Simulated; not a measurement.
# AlPt (Pm-3m): charge-density difference against the sublattices from a Python script

Wanted for AlPt (Pm-3m): a charge-density difference against the sublattices.

All numbers are computed with an electronic-structure code through its Python package. Level of theory: DFT PBEsol, plane waves, PAW.

## 1. Starting point

It takes space group Pm-3m (No. 221, cubic). The conventional cell has a = 3.092 Å, b = 3.092 Å, c = 3.092 Å, α = 90.00°, β = 90.00°, γ = 90.00°. Around Al (site symmetry m-3m) lie 8 Pt at 2.68 Å. Around Pt (site symmetry m-3m) lie 8 Al at 2.68 Å.

The script holds or builds the structure itself.

## 2. Script

File drho_alpt.py:

```python
"""Charge transfer in AlPt from a density difference."""

from dataclasses import dataclass

import dft as az
import numpy as np


@dataclass(frozen=True)
class Options:
    xc: str = "PBEsol"
    occupations: str = "gaussian"
    sigma: float = 0.15
    cutoff: int = 460
    mesh: tuple[int, ...] = (8, 8, 8)


opts = Options()

vectors0 = np.array([
    [3.09155, 0.0, 0.0],
    [0.0, 3.09155, 0.0],
    [0.0, 0.0, 3.09155],
])
sites = [
    ("Al", (0.0, 0.0, 0.0)),
    ("Pt", (0.5, 0.5, 0.5)),
]


def crystal_on(cell):
    crystal = az.Crystal(lattice=az.Lattice.of(cell))
    for symbol, position in sites:
        crystal = crystal.atom(symbol, position)
    return crystal


def main() -> None:
    # same cell, cutoff and mesh for the crystal and its parts
    def solve(crystal):
        return (
            crystal.calculation()
            .functional(opts.xc)
            .occupations(opts.occupations, width=opts.sigma)
            .basis(opts.cutoff, grid_basis="typed")
            .kpoints(*opts.mesh)
            .density()
            .run(threads=1)
        )


    whole = solve(crystal_on(vectors0))
    difference = whole.density().channels[0].density_e_per_ang3.copy()
    binding = whole.report["free_energy_ev"]
    for element in ["Al", "Pt"]:
        part = az.Crystal(lattice=az.Lattice.of(vectors0))
        for symbol, position in sites:
            if symbol == element:
                part = part.atom(symbol, position)
        alone = solve(part)
        difference -= alone.density().channels[0].density_e_per_ang3
        binding -= alone.report["free_energy_ev"]
        print(f"{element} sublattice: {alone.report['n_electrons']:g} electrons, {alone.report['n_iterations']} iterations")

    voxel = abs(np.linalg.det(vectors0)) / difference.size
    print(f"energy of the crystal less its unpolarised sublattices: {binding / len(sites):.4f} eV/atom")
    print(f"net charge of the difference {difference.sum() * voxel:.5f} e, charge moved {0.5 * np.abs(difference).sum() * voxel:.3f} e")
    print(f"extremes {difference.min():.4f} and {difference.max():.4f} e/A^3")
    for (symbol, position) in sites:
        index = tuple(int(round(p * n)) % n for p, n in zip(position, difference.shape))
        print(f"  change of the pseudo-density at the grid point nearest {symbol}: {difference[index]:+.4f} e/A^3")


if __name__ == "__main__":
    main()
```

## 3. The calls as engine input

The engine receives this input (first run):

```yaml
crystal:
  lattice:
    - [3.09155, 0.0, 0.0]
    - [0.0, 3.09155, 0.0]
    - [0.0, 0.0, 3.09155]
  atoms:
    - { symbol: Al, position: [0.0, 0.0, 0.0] }
    - { symbol: Pt, position: [0.5, 0.5, 0.5] }
basis:
  ecutwfc: 460.0
  fft_grid_basis: typed
kpoints:
  mp_grid:
    grid: [8, 8, 8]
hamiltonian:
  xc: pbesol
scf:
  occupations:
    method: gaussian
    width: 0.15
output:
  write_density: true
```

## 4. The run

Run with:

```console
$ python drho_alpt.py
```

The program printed:

```text
Al sublattice: 3 electrons, 6 iterations
Pt sublattice: 18 electrons, 6 iterations
energy of the crystal less its unpolarised sublattices: -2.5414 eV/atom
net charge of the difference 0.00000 e, charge moved 0.371 e
extremes -0.2632 and 0.3327 e/A^3
  change of the pseudo-density at the grid point nearest Al: -0.0334 e/A^3
  change of the pseudo-density at the grid point nearest Pt: +0.0332 e/A^3
```

It took 2.3 s on 1 thread of Intel Xeon Platinum 8375C at 2.90GHz (Ice Lake), shared host; peak memory 0.36 GiB.

## 5. What changed from run to run

The engine's inputs for the other runs:

Run 2, against run 1:

```diff
@@ -8 +7,0 @@
-    - { symbol: Pt, position: [0.5, 0.5, 0.5] }
```

Run 3, against run 1:

```diff
@@ -7 +6,0 @@
-    - { symbol: Al, position: [0.0, 0.0, 0.0] }
```

## 6. The runs side by side

One row for each of the 3 runs:

| run | system | energy (eV/atom) | volume (Å³/atom) | SCF cycles | CPU time (s) |
| --- | --- | --- | --- | --- | --- |
| 1 | AlPt (2 atoms) | -6455.1090 | 14.77 | 6 | 0.7 |
| 2 | Al (1 atom) | -523.7220 | 29.55 | 6 | 0.3 |
| 3 | Pt (1 atom) | -12381.4132 | 29.55 | 6 | 0.57 |

Energies are free energies F = E - TS of the smeared occupations. Totals carry meaning only in balanced differences at one level of theory.

## 7. Summary of results

```
                    quantity            value
                charge moved          0.371 e
crystal less its sublattices  -2.5414 eV/atom
               runs compared                3
```

What this shows: All 3 runs converged. What to keep in mind:
- The mesh is modest for a metal, so energies are good to some meV an atom at best, and derived values to several per cent.
- Spin-orbit coupling, which matters for elements this heavy, is left out.
- Densities and potentials on the grid are those of the valence electrons, and inside the cores they hang on the potentials used.
- This cell is a computed structure, which may not be the phase found in nature.
- The fields are smooth valence densities, so values at the nuclei aren't all-electron ones; the sublattices are artificial, unpolarised references.
